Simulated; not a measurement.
# GaCO (doublet): from Hartree-Fock to the top rungs at a displaced geometry (v1), cc-pVDZ, part 2 of 2

Gaussian basis; cc-pVDZ, core rule «outside noble gas», up to 16 orbitals frozen.

**7. CCSDT(Q) on ROHF**

in.yaml

```yaml
crystal:
  periodic: [false, false, false]
  atoms:
    - {symbol: Ga, position_ang: [-0.015433, -0.009008, 1.862187]}
    - {symbol: C, position_ang: [-0.016266, -0.025151, -0.337300]}
    - {symbol: O, position_ang: [0.031698, 0.034159, -1.524887]}
basis:
  gaussian: {orbitals: cc-pVDZ}
magnetization: {spin_polarized: false, initial_magnetization: 1}
correlation: {method: ccsdt_q, electrons: outside_noble_gas}
```

Started as:

```sh
dft run in.yaml --threads 1 --pin off --events-out ev --progress --plain --max-ram 2393MiB
```

Standard output:

```text
Functional definition: HF
  name "HF"
  cite "Fock, Z. Phys. 61, 126 (1930) doi:10.1007/BF01340294"
  parent pbe
  exchange = exact_x
  correlation = 0
1007 factors; integrals over basis functions are off by at most 2.0e-7 eV
mean field evaluation 1: about -55398.2488 eV, gradient 2.6e1 eV
mean field evaluation 2: about -55398.2537 eV, gradient 2.6e1 eV
mean field evaluation 4: about -55399.9683 eV, gradient 2.6e0 eV
mean field evaluation 8: about -55400.0085 eV, gradient 4.7e-1 eV
mean field evaluation 16: about -55400.0136 eV, gradient 2.8e-6 eV
mean field evaluation 32: about -55400.0136 eV, gradient 4.1e-4 eV
mean field evaluation 64: about -55399.8164 eV, gradient 3.5e0 eV
mean field evaluation 96: about -55400.0134 eV, gradient 2.7e-3 eV
mean field evaluation 128: about -55400.0136 eV, gradient 1.0e-3 eV
mean field evaluation 160: about -55400.0136 eV, gradient 2.8e-3 eV
mean field evaluation 192: about -55400.0136 eV, gradient 3.1e-4 eV
mean field evaluation 224: about -55390.6968 eV, gradient 1.2e1 eV
mean field evaluation 256: about -55391.5882 eV, gradient 4.8e-1 eV
mean field evaluation 288: about -55396.7724 eV, gradient 7.9e0 eV
mean field evaluation 320: about -55396.9463 eV, gradient 2.0e-2 eV
mean field evaluation 352: about -55396.4572 eV, gradient 3.1e0 eV
mean field evaluation 384: about -55396.7014 eV, gradient 3.8e-1 eV
mean field evaluation 416: about -55390.5813 eV, gradient 3.7e0 eV
mean field evaluation 448: about -55400.0132 eV, gradient 6.5e-2 eV
mean field evaluation 480: about -55395.9925 eV, gradient 4.1e-1 eV
mean field evaluation 512: about -55396.9863 eV, gradient 9.6e-4 eV
mean field evaluation 544: about -55396.7104 eV, gradient 5.6e-1 eV
mean field evaluation 576: about -55396.7192 eV, gradient 4.1e-1 eV
mean field evaluation 608: about -55396.5428 eV, gradient 2.1e0 eV
mean field evaluation 640: about -55390.3176 eV, gradient 2.9e1 eV
mean field evaluation 672: about -55396.9836 eV, gradient 3.0e0 eV
mean field evaluation 704: about -55396.9863 eV, gradient 2.6e-4 eV
mean field -55400.01360956 eV, -2035.9129486734 hartree, gradient 2.8e-6 eV, S^2 0.750000; 16 other end points of the search recorded, 0 dependent functions left out
mean field evaluation 736: about -55400.0739 eV, gradient 9.7e-1 eV
mean field evaluation 768: about -55400.0846 eV, gradient 9.3e-3 eV
mean field evaluation 800: about -55400.0844 eV, gradient 8.8e-3 eV
determinant -55400.01360956 eV, -2035.9129486734 hartree, with singles and doubles -55409.82682300 eV, -2036.2735776159 hartree
determinant -55400.01332356 eV, -2035.9129381630 hartree, with singles and doubles -55409.82631950 eV, -2036.2735591123 hartree
determinant -55396.98631236 eV, -2035.8016975534 hartree, with singles and doubles -55407.06800730 eV, -2036.1721930086 hartree
determinant -55396.94634680 eV, -2035.8002288461 hartree, with singles and doubles -55407.02951728 eV, -2036.1707785264 hartree
determinant -55395.99577708 eV, -2035.7652960532 hartree, with singles and doubles -55406.08255261 eV, -2036.1359782170 hartree
determinant -55393.03126976 eV, -2035.6563524185 hartree, with singles and doubles -55401.88953406 eV, -2035.9818876270 hartree
determinant -55400.01360956 eV, -2035.9129486734 hartree, with singles and doubles -55409.82715839 eV, -2036.2735899412 hartree
determinant -55400.01332356 eV, -2035.9129381630 hartree, with singles and doubles -55409.82666608 eV, -2036.2735718489 hartree
mean field evaluation 832: about -55400.0136 eV, gradient 2.0e-6 eV
16 core orbitals not correlated, not the lowest: weight in the atoms' cores, before any rotation towards them, 0.998 or more for the frozen orbitals, at most 0.001 for the correlated occupied ones
reference -55400.01360956 eV, -2035.9129486734 hartree; 7, 6 occupied and 32, 33 virtual orbitals, 1007 factors
second order -9.36555797 eV of doubles, -0.03458734 eV of singles
cycle   1  -9.24837924 eV  change    1.5e-1 eV  update   1.4e-1
cycle   2  -9.85635088 eV  change   -6.1e-1 eV  update   8.8e-2
cycle   3  -10.26181013 eV  change   -4.1e-1 eV  update   3.4e-2
cycle   4  -10.26149087 eV  change    3.2e-4 eV  update   1.1e-2
cycle   5  -10.25124326 eV  change    1.0e-2 eV  update   5.2e-3
cycle   6  -10.25483496 eV  change   -3.6e-3 eV  update   2.2e-3
cycle   7  -10.25694814 eV  change   -2.1e-3 eV  update   8.4e-4
cycle   8  -10.25709244 eV  change   -1.4e-4 eV  update   4.8e-4
cycle   9  -10.25671946 eV  change    3.7e-4 eV  update   2.0e-4
cycle  10  -10.25690179 eV  change   -1.8e-4 eV  update   1.1e-4
cycle  11  -10.25676778 eV  change    1.3e-4 eV  update   6.4e-5
cycle  12  -10.25675542 eV  change    1.2e-5 eV  update   3.2e-5
cycle  13  -10.25677962 eV  change   -2.4e-5 eV  update   1.8e-5
cycle  14  -10.25677500 eV  change    4.6e-6 eV  update   9.9e-6
cycle  15  -10.25677085 eV  change    4.1e-6 eV  update   6.2e-6
cycle  16  -10.25677494 eV  change   -4.1e-6 eV  update   3.4e-6
cycle  17  -10.25677569 eV  change   -7.5e-7 eV  update   2.3e-6
cycle  18  -10.25677723 eV  change   -1.5e-6 eV  update   1.4e-6
cycle  19  -10.25677803 eV  change   -8.0e-7 eV  update   8.8e-7
perturbative correction -0.03634464 eV, -0.0013356410 hartree
Total energy: -55410.30673224 eV, -2036.2912139549 hartree
```

Run time: 97 s. Hardware: 1 thread of Intel Xeon Platinum 8259CL at 2.50GHz, shared host; peak memory 0.65 GiB.

From the report: correlation -10.2931 eV; T1 0.023; largest double amplitude 0.09.

**8. CCSDT(Q) on UHF**

Changes to in.yaml since step 7:

```diff
@@ -8,3 +8,3 @@
   gaussian: {orbitals: cc-pVDZ}
-magnetization: {spin_polarized: false, initial_magnetization: 1}
+magnetization: {spin_polarized: true, initial_magnetization: 1}
 correlation: {method: ccsdt_q, electrons: outside_noble_gas}
```

Launched as before.

Standard output:

```text
Functional definition: HF
  name "HF"
  cite "Fock, Z. Phys. 61, 126 (1930) doi:10.1007/BF01340294"
  parent pbe
  exchange = exact_x
  correlation = 0
1007 factors; integrals over basis functions are off by at most 2.0e-7 eV
mean field evaluation 1: about -55398.2079 eV, gradient 1.9e1 eV
mean field evaluation 2: about -55398.2129 eV, gradient 1.9e1 eV
mean field evaluation 4: about -55399.9967 eV, gradient 2.1e0 eV
mean field evaluation 8: about -55400.0778 eV, gradient 2.2e-1 eV
mean field evaluation 16: about -55400.0825 eV, gradient 3.5e-1 eV
mean field evaluation 32: about -55400.0710 eV, gradient 1.1e0 eV
mean field evaluation 64: about -55400.0837 eV, gradient 3.4e-2 eV
mean field evaluation 96: about -55400.0842 eV, gradient 5.8e-2 eV
mean field evaluation 128: about -55400.0407 eV, gradient 5.3e-1 eV
mean field evaluation 160: about -55400.0834 eV, gradient 6.3e-2 eV
mean field evaluation 192: about -55397.1445 eV, gradient 1.2e-1 eV
mean field evaluation 224: about -55397.1758 eV, gradient 5.2e-2 eV
mean field evaluation 256: about -55397.1806 eV, gradient 4.2e-2 eV
mean field evaluation 288: about -55398.1821 eV, gradient 4.9e0 eV
mean field evaluation 320: about -55396.8988 eV, gradient 1.2e0 eV
mean field evaluation 352: about -55395.9182 eV, gradient 4.0e-2 eV
mean field evaluation 384: about -55396.6123 eV, gradient 3.0e-1 eV
mean field evaluation 416: about -55400.0846 eV, gradient 1.4e-2 eV
mean field evaluation 448: about -55397.0170 eV, gradient 5.6e-3 eV
mean field evaluation 480: about -55396.9110 eV, gradient 1.2e0 eV
mean field evaluation 512: about -55397.1724 eV, gradient 4.2e-2 eV
mean field -55400.08464528 eV, -2035.9155591880 hartree, gradient 1.9e-10 eV, S^2 0.765543; 16 other end points of the search recorded, 0 dependent functions left out
determinant -55400.08464528 eV, -2035.9155591880 hartree, with singles and doubles -55409.83043012 eV, -2036.2737101749 hartree
determinant -55400.08376606 eV, -2035.9155268774 hartree, with singles and doubles -55409.83093900 eV, -2036.2737288758 hartree
determinant -55397.18066665 eV, -2035.8088399417 hartree, with singles and doubles -55406.59088580 eV, -2036.1546591171 hartree
determinant -55397.17593084 eV, -2035.8086659039 hartree, with singles and doubles -55406.46363370 eV, -2036.1499826885 hartree
determinant -55397.14768138 eV, -2035.8076277554 hartree, with singles and doubles -55407.01316650 eV, -2036.1701776465 hartree
determinant -55397.01704949 eV, -2035.8028271219 hartree, with singles and doubles -55407.02817157 eV, -2036.1707290728 hartree
determinant -55396.61083041 eV, -2035.7878988459 hartree, with singles and doubles -55406.49504853 eV, -2036.1511371621 hartree
determinant -55400.08464528 eV, -2035.9155591880 hartree, with singles and doubles -55409.83100798 eV, -2036.2737314110 hartree
determinant -55400.08376606 eV, -2035.9155268774 hartree, with singles and doubles -55409.83146216 eV, -2036.2737481016 hartree
16 core orbitals not correlated, not the lowest: weight in the atoms' cores, before any rotation towards them, 0.998 or more for the frozen orbitals, at most 0.001 for the correlated occupied ones
reference -55400.08376606 eV, -2035.9155268774 hartree; 7, 6 occupied and 32, 33 virtual orbitals, 1007 factors
second order -9.31258887 eV of doubles, -0.00000000 eV of singles
cycle   1  -9.17956864 eV  change    1.3e-1 eV  update   1.4e-1
cycle   2  -9.78324651 eV  change   -6.0e-1 eV  update   8.6e-2
cycle   3  -10.19553672 eV  change   -4.1e-1 eV  update   3.4e-2
cycle   4  -10.19257520 eV  change    3.0e-3 eV  update   1.1e-2
cycle   5  -10.18202199 eV  change    1.1e-2 eV  update   5.5e-3
cycle   6  -10.18573747 eV  change   -3.7e-3 eV  update   2.4e-3
cycle   7  -10.18832227 eV  change   -2.6e-3 eV  update   1.0e-3
cycle   8  -10.18842684 eV  change   -1.0e-4 eV  update   6.0e-4
cycle   9  -10.18785980 eV  change    5.7e-4 eV  update   2.6e-4
cycle  10  -10.18810888 eV  change   -2.5e-4 eV  update   1.4e-4
cycle  11  -10.18794556 eV  change    1.6e-4 eV  update   8.0e-5
cycle  12  -10.18793367 eV  change    1.2e-5 eV  update   4.1e-5
cycle  13  -10.18797725 eV  change   -4.4e-5 eV  update   2.3e-5
cycle  14  -10.18796654 eV  change    1.1e-5 eV  update   1.2e-5
cycle  15  -10.18796355 eV  change    3.0e-6 eV  update   6.6e-6
cycle  16  -10.18796873 eV  change   -5.2e-6 eV  update   3.2e-6
cycle  17  -10.18797002 eV  change   -1.3e-6 eV  update   2.0e-6
cycle  18  -10.18797220 eV  change   -2.2e-6 eV  update   1.0e-6
cycle  19  -10.18797298 eV  change   -7.8e-7 eV  update   5.9e-7
perturbative correction -0.04361862 eV, -0.0016029545 hartree
Total energy: -55410.31535766 eV, -2036.2915309331 hartree
```

Run time: 66 s. Hardware: 1 thread of Intel Xeon Platinum 8259CL at 2.50GHz, shared host; peak memory 0.5 GiB.

From the report: ⟨S²⟩ of the determinant 0.765 (pure doublet: 0.75); correlation -10.2316 eV; T1 0.022; largest double amplitude 0.09.

**9. Misses and costs**

The yardstick is UCCSDT(Q), where the cluster series has nearly closed. Rows without a time are mean-field rows or come out of runs for another level: lower rungs of the coupled-cluster runs, or the Hartree-Fock search. The times of RCCSD(T), UCCSD(T) include forces.

Differences are taken before rounding.

| method | energy from the lowest ROHF (meV) | from UCCSDT(Q) (meV) | time |
| --- | --- | --- | --- |
| ROHF | 0.0 | +10301.8 |  |
| UHF | -71.0 | +10230.8 | 11 s |
| RMP2 | -9400.1 | +901.7 |  |
| UMP2 | -9382.7 | +919.1 |  |
| RCCSD | -9813.5 | +488.3 |  |
| UCCSD | -9817.9 | +484.0 |  |
| RCCSD(T) | -10230.5 | +71.3 | 42 s |
| UCCSD(T) | -10230.3 | +71.5 | 27 s |
| BCCD(T) | -10234.0 | +67.8 | 38 s |
| RCCSDT | -10256.9 | +45.0 |  |
| UCCSDT | -10258.2 | +43.6 |  |
| RCCSDT(Q) | -10293.2 | +8.6 | 97 s |
| UCCSDT(Q) | -10301.8 | 0 | 66 s |

Among the levels timed on like hardware and quicker than the yardstick, those that no quicker one beats, quickest first: UHF (11 s, +10230.8 meV); UCCSD(T) (27 s, +71.5 meV); BCCD(T) (38 s, +67.8 meV).

Not comparable, so not listed: CISD as a restricted active space (open shells left free, so some higher excitations enter) (they don't share determinant, frozen orbitals or solution with the rows shown, or repeat one).

**10. Outcome**

What follows sums up all 2 parts.

| quantity | value |
| --- | --- |
| UCCSDT(Q) from the ROHF energy | -10.3018 eV |
| RMP2 from UCCSDT(Q) | +901.7 meV |
| UMP2 from UCCSDT(Q) | +919.1 meV |
| RCCSD from UCCSDT(Q) | +488.3 meV |
| RCCSD(T) from UCCSDT(Q) | +71.3 meV |
| UCCSD(T) from UCCSDT(Q) | +71.5 meV |
| RCCSDT(Q) from UCCSDT(Q) | +8.6 meV |
| levels within 1 kcal/mol (43 meV) | RCCSDT(Q) |
| T1 diagnostic | 0.024 |

What this shows: RCCSD(T) lands +71.3 meV from the yardstick (0.7 % of the correlation energy). These misses are within one basis, not against nature; the frozen cores of restricted and unrestricted runs differ, which can shift their rows.

For cost: BCCD(T) gets within 67.8 meV in 38 s, where UCCSDT(Q) took 66 s; the quickest level in the cost chart, UHF, takes 11 s and misses by 10230.8 meV.
